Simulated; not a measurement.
Geometry optimisation, DFT PBEsol, scalar-relativistic, plane waves, PAW.

Input file:

```yaml
crystal:
  lattice:
    - [6.349819, 0.0, 0.0]
    - [0.0, 6.9, 0.0]
    - [0.0, 0.0, 19.013278]
  atoms:
    - { symbol: Be, position: [0.75, 0.75, 0.1360867] }
    - { symbol: S, position: [0.0, 0.0, 0.0525948] }
    - { symbol: O, position: [0.819, 0.87, 0.0702951] }
    - { symbol: O, position: [0.553, 0.63, 0.113043] }
    - { symbol: O, position: [0.681, 0.87, 0.2018783] }
    - { symbol: O, position: [0.947, 0.63, 0.1591305] }
    - { symbol: Be, position: [0.25, 0.25, 0.1360867] }
    - { symbol: S, position: [0.5, 0.5, 0.0525948] }
    - { symbol: O, position: [0.319, 0.37, 0.0702951] }
    - { symbol: O, position: [0.053, 0.13, 0.113043] }
    - { symbol: O, position: [0.181, 0.37, 0.2018783] }
    - { symbol: O, position: [0.447, 0.13, 0.1591305] }
    - { symbol: Be, position: [0.25, 0.75, 0.3030705] }
    - { symbol: S, position: [0.5, 0.0, 0.2195786] }
    - { symbol: O, position: [0.319, 0.87, 0.2372789] }
    - { symbol: O, position: [0.053, 0.63, 0.2800268] }
    - { symbol: O, position: [0.181, 0.87, 0.3688621] }
    - { symbol: O, position: [0.447, 0.63, 0.3261143] }
    - { symbol: Be, position: [0.75, 0.25, 0.3030705] }
    - { symbol: S, position: [0.0, 0.5, 0.2195786] }
    - { symbol: O, position: [0.819, 0.37, 0.2372789] }
    - { symbol: O, position: [0.553, 0.13, 0.2800268] }
    - { symbol: O, position: [0.681, 0.37, 0.3688621] }
    - { symbol: O, position: [0.947, 0.13, 0.3261143] }
    - { symbol: "N", position: [0.2650838, 0.1075827, 0.4204051] }
    - { symbol: "N", position: [0.4313112, 0.1737417, 0.4256645] }
basis:
  ecutwfc: 420.0
kpoints:
  mp_grid: { grid: [2, 2, 1] }
hamiltonian:
  xc: pbesol
scf:
  occupations: { method: fermi_dirac, width: 0.02 }
  lower_state_search: "off"
relax:
  f_tol: 0.03
  max_steps: 60
  adjacent_minimum: "off"
  constraints: [{ sites: [1, 2, 3, 7, 8, 9] }]
output:
  write_density: true
  write_potential: true
  elf: true
  volumetric_format: npy
```

Launched with:

```bash
$ dft run input.yaml --threads 2 --pin off --max-ram 5120MiB --backend cpu --events-out ev --progress --plain --runs-dir out
```

Problem. Where does it end, and by what steps?

Solution. The run converged. The force dipped under the threshold on the way, but the program's further checks kept it going. Limits of this set-up: coarse k mesh, thin slab, slab without dipole correction, no dispersion correction for a molecule that may bind weakly. After 37 steps the energy has fallen by 8.604 eV; N26 moved furthest, 2.01 Å. Joined: O17–O18 (2.50 → 1.37 Å), O23–O24 (2.50 → 1.37 Å).

```tsv
step	energy less start (eV)	largest force component (eV/Å)	accepted
0	0.0000	4.426	yes
2	-1.7936	1.565	yes
4	-5.6995	3.352	yes
6	-8.1805	1.166	yes
8	-8.4329	1.158	yes
10	-8.5371	1.049	yes
12	-8.5777	0.086	yes
14	-8.5825	0.089	yes
16	-8.5855	0.211	yes
18	-8.5903	0.277	yes
20	-8.5946	0.161	yes
22	-8.5992	0.250	yes
24	-8.6009	0.131	yes
26	-8.6025	0.031	yes
28	-8.6032	0.010	yes
30	-8.6035	0.132	yes
32	-8.6040	0.127	yes
34	-8.6042	0.160	yes
36	-8.6044	0.031	yes
37	-8.6044	0.008	yes
```

```xyz
26
Lattice="6.3498 0.0000 0.0000 0.0000 6.9000 0.0000 0.0000 0.0000 19.0133" Properties=species:S:1:pos:R:3
Be 4.782 5.182 2.665
S 0.000 0.000 1.000
O 5.201 6.003 1.337
O 3.511 4.347 2.149
O 4.398 6.076 3.953
O 6.055 4.255 3.040
Be 1.606 1.724 2.665
S 3.175 3.450 1.000
O 2.026 2.553 1.337
O 0.337 0.897 2.149
O 1.203 2.615 3.945
O 2.863 0.789 3.066
Be 1.645 5.054 5.815
S 3.193 -0.018 4.271
O 2.035 6.011 4.573
O 0.291 4.274 5.423
O 1.971 5.388 7.310
O 2.719 4.378 6.773
Be 4.553 1.937 5.857
S 0.004 3.437 4.245
O 5.177 2.583 4.517
O 3.469 0.828 5.442
O 4.402 2.772 7.190
O 5.367 1.806 7.199
N 1.832 1.375 8.749
N 1.791 1.503 9.841
```

Whether the end is a true minimum wasn't checked by a vibrational analysis.

The run took 12 min on 2 threads of Intel(R) Xeon(R) Platinum 8259CL CPU @ 2.50GHz (Skylake/Cascade Lake) (shared host), peak memory 1.4 GiB.
